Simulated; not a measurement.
Crystal: TaTiCN.

```
Ta Ti N C
1.0
     1.54659    0.89292    5.08477
    -1.54659    0.89292    5.08477
     0.00000   -1.78584    5.08477
Ta Ti N C
1 1 1 1
Cartesian
  0.0000 0.0000 11.3941
  0.0000 0.0000 3.8806
  0.0000 0.0000 7.6380
  0.0000 0.0000 15.2231
```

The cell comes from a database or a generator and needn't be the stable form of this composition.

A run of the program on this cell left the log below. Logs are shortened: lines on timing, memory, paths and dates and some standing lists are left out, and cuts for length are marked.

```text
Warning: RAYON_NUM_THREADS=2 ignored (pool sized by the plan → 2); use --threads N
basis.fft_grid_basis auto: the FFT boxes are laid along the combinations [[1, 0, -1], [0, 1, -1], [0, 0, 1]] of the cell's own vectors, 3.093, 3.093 and 5.389 Å long. The dense box has 24×24×40 points. Along the cell's own vectors, as sized, it would have 40×40×40, 2.78 times as many. Of the 6 symmetry operations that the crystal satisfies within crystal.symmetry.tolerance (time reversal apart; of a slab, those that keep its plane) the dense box along the cell's own vectors carries 6, and the one as laid loses 4 of those. basis.fft_grid_basis: typed keeps the cell's own vectors: state it where this run's energies or levels are differenced outside the engine with another run's, or held beside a run that keeps those vectors.
hamiltonian.pseudopotentials.datasets: crystal makes datasets for this crystal and solves the spheres of its atoms anew in each pass: cutoff 460.0 eV, the density's 1840.0 eV; for an error of 0.50 meV an atom under PBE, 2.0 meV for the cell; an energy difference from a run of another recipe may be off by several times the error for the cell, under r2SCAN by more, where some 0.1 meV an atom stays at smaller errors; C in spheres of 0.868 Å, 4 of its electrons in bands; N in spheres of 0.915 Å, 5 of its electrons in bands; Ti in spheres of 1.259 Å, 12 of its electrons in bands; Ta in spheres of 1.307 Å, 27 of its electrons in bands
band count auto-derived: 36 (N_el = 48.0; filled up to band 24; 29 by the electrons, moments and atoms)
Engine: dft, x86_64-unknown-linux-gnu
Pseudopotentials: kind: all_electron
Pseudopotential: Ta, paw, valence charge 27, recommended cutoff 460 eV (normal), crystal/all_electron/pbesol/scalar/gaussian/Ta, Koelling and Harmon's equation, gaussian nucleus
Pseudopotential: Ti, paw, valence charge 12, recommended cutoff 460 eV (normal), crystal/all_electron/pbesol/scalar/gaussian/Ti, Koelling and Harmon's equation, gaussian nucleus
Pseudopotential: N, paw, valence charge 5, recommended cutoff 460 eV (normal), crystal/all_electron/pbesol/scalar/gaussian/N, Koelling and Harmon's equation, gaussian nucleus
Pseudopotential: C, paw, valence charge 4, recommended cutoff 460 eV (normal), crystal/all_electron/pbesol/scalar/gaussian/C, Koelling and Harmon's equation, gaussian nucleus
Functional definition: PBEsol
  exchange = pbesol_x
  correlation = pbesol_c
Crystal: 4 atoms, lattice volume = 42.132 Å³
Basis set: ecut = 460 eV, 953 PW (Γ), FFT grids on a1−a3, a2−a3, a3, exchange–correlation on 48×48×80 points (8 copies of the dense FFT grid, shifted against one another)
Bands: 36, of which v1, the nominal top of the filled ones, is band 24 counted from 1 (23 counted from 0)
Symmetry: 6 space group operations
Space group: R3m (ITA 160), of the structure as read, at distance tolerance 3.5e-5 Å
[... 49 lines left out ...]
  E_hartree    = 2857.325985
  E_xc         = -260.478611
  E_vxc        = -340.455762  (∫ρ·V_xc dr)
  E_paw        = -458649.627271  (= ΣΔE_a)
  E_vpaw       = -18311.158982  (= ΣTr[D̂ρ^β])
  E_ewald      = -6989.531283
  E_smearing   = -0.008423  (= −TS)
  E_closure    = 20163.100094  (closes the sum)
  Σ components = -450173.023227   (vs F -450173.023227, Δ=0.00e0)
  The terms above E_closure are by the made datasets' own strengths, without shells solved beside the bands.
--- Forces (eV/Å), atoms counted from 1 ---
  atom   1  Ta    -0.00000000     0.00000000     0.10796149
  atom   2  Ti     0.00000000    -0.00000000    -0.09452588
  atom   3  N      0.00000000    -0.00000000    -0.05316726
  atom   4  C     -0.00000000     0.00000000     0.03974615
  max |Σ_I F_I| component: 1.45e-5 eV/Å
--- Stress (GPa, compression-positive) ---
       -8.840143       0.000000      -0.000000
        0.000000      -8.840143      -0.000000
       -0.000000      -0.000000      -9.053507
  P = ⅓ Tr σ = -8.9113 GPa (-89.113 kbar)
--- Band table (eV; the first three rows and the last of 116) ---
  k-point 0: bands = ["-47.8853", "-36.4487", "-14.5913", "-14.1872", "-14.1872", "-12.8641", "-12.6484", "-12.6484", "0.2893", "0.3257", "0.3257", "0.3287", "0.3490", "0.3490", "0.3598", "4.4190", "9.2546", "12.6243", "15.5151", "15.5151", "19.4273", "19.6050", "19.6050", "20.0621", "20.0621", "20.0697", "21.5878", "21.5878", "23.1172", "23.1172", "24.1213", "25.3374"]
  k-point 1: bands = ["-47.8815", "-36.4445", "-14.5746", "-14.2528", "-14.2017", "-12.8633", "-12.6832", "-12.6560", "0.2932", "0.3245", "0.3273", "0.3305", "0.3470", "0.3485", "0.3562", "4.5688", "9.1897", "12.8868", "15.5589", "15.6197", "18.2380", "18.7387", "18.8772", "19.9944", "20.7373", "20.8127", "21.9352", "22.5260", "22.8976", "23.1011", "24.0789", "26.0884"]
  k-point 2: bands = ["-47.8715", "-36.4335", "-14.5307", "-14.4208", "-14.2393", "-12.8616", "-12.7731", "-12.6760", "0.3033", "0.3217", "0.3316", "0.3353", "0.3421", "0.3437", "0.3504", "4.9360", "9.1295", "13.5173", "15.5514", "15.8622", "16.5542", "17.8192", "18.1194", "19.8465", "21.5084", "21.6688", "22.3630", "22.5210", "23.3790", "23.4370", "24.4268", "26.9001"]
  k-point 115: bands = ["-47.8853", "-36.4490", "-14.5407", "-14.1868", "-14.1868", "-12.9313", "-12.6490", "-12.6490", "0.2892", "0.3254", "0.3254", "0.3286", "0.3488", "0.3488", "0.3598", "4.8009", "8.2198", "15.1468", "16.0047", "16.2747", "16.2747", "17.4081", "17.4081", "21.1047", "21.1047", "21.3788", "21.7803", "21.7803", "22.0335", "24.3073", "24.3073", "26.8798"]
```

Task: What input gives this log?

Result: Density of states with PBEsol, no spin polarisation. The files as run (others can give the same):

input.yaml
```yaml
crystal:
  lattice:
    - [1.5465851296, 0.8929213409, 5.0847664385]
    - [-1.5465851296, 0.8929213409, 5.0847664385]
    - [0.0, -1.7858426818, 5.0847664385]
  atoms:
    - { symbol: Ta, position: [0.746941, 0.746941, 0.746941] }
    - { symbol: Ti, position: [0.254392, 0.254392, 0.254392] }
    - { symbol: "N", position: [0.50071, 0.50071, 0.50071] }
    - { symbol: C, position: [0.997956, 0.997956, 0.997956] }
kpoints:
  mp_grid: { grid: [10, 10, 10] }
scf:
  occupations: { method: fermi_dirac, width: 0.05 }
hamiltonian:
  xc: pbesol
  pseudopotentials: { kind: all_electron, datasets: crystal }
output:
  forces: true
  stress: true
  eigenvalues: true
  dos: { projected: false, de: 0.2, e_range: [-14, 10] }
```

Potentials or basis: all-electron PAW datasets made for the crystal.
Run with:
```sh
$ dft run input.yaml --threads 2 --pin off --max-ram 8192MiB --backend cpu --events-out ev --progress --plain --runs-dir out
```

Caveat: the program warned that the printed levels may be off, so bands, gaps and densities of states are rough.

Time and hardware: the run behind this (4 atoms in its input) took 3 min on 2 threads of AMD EPYC 7571, with a peak memory of 1.6 GiB. The host was shared, and the program was a development build.
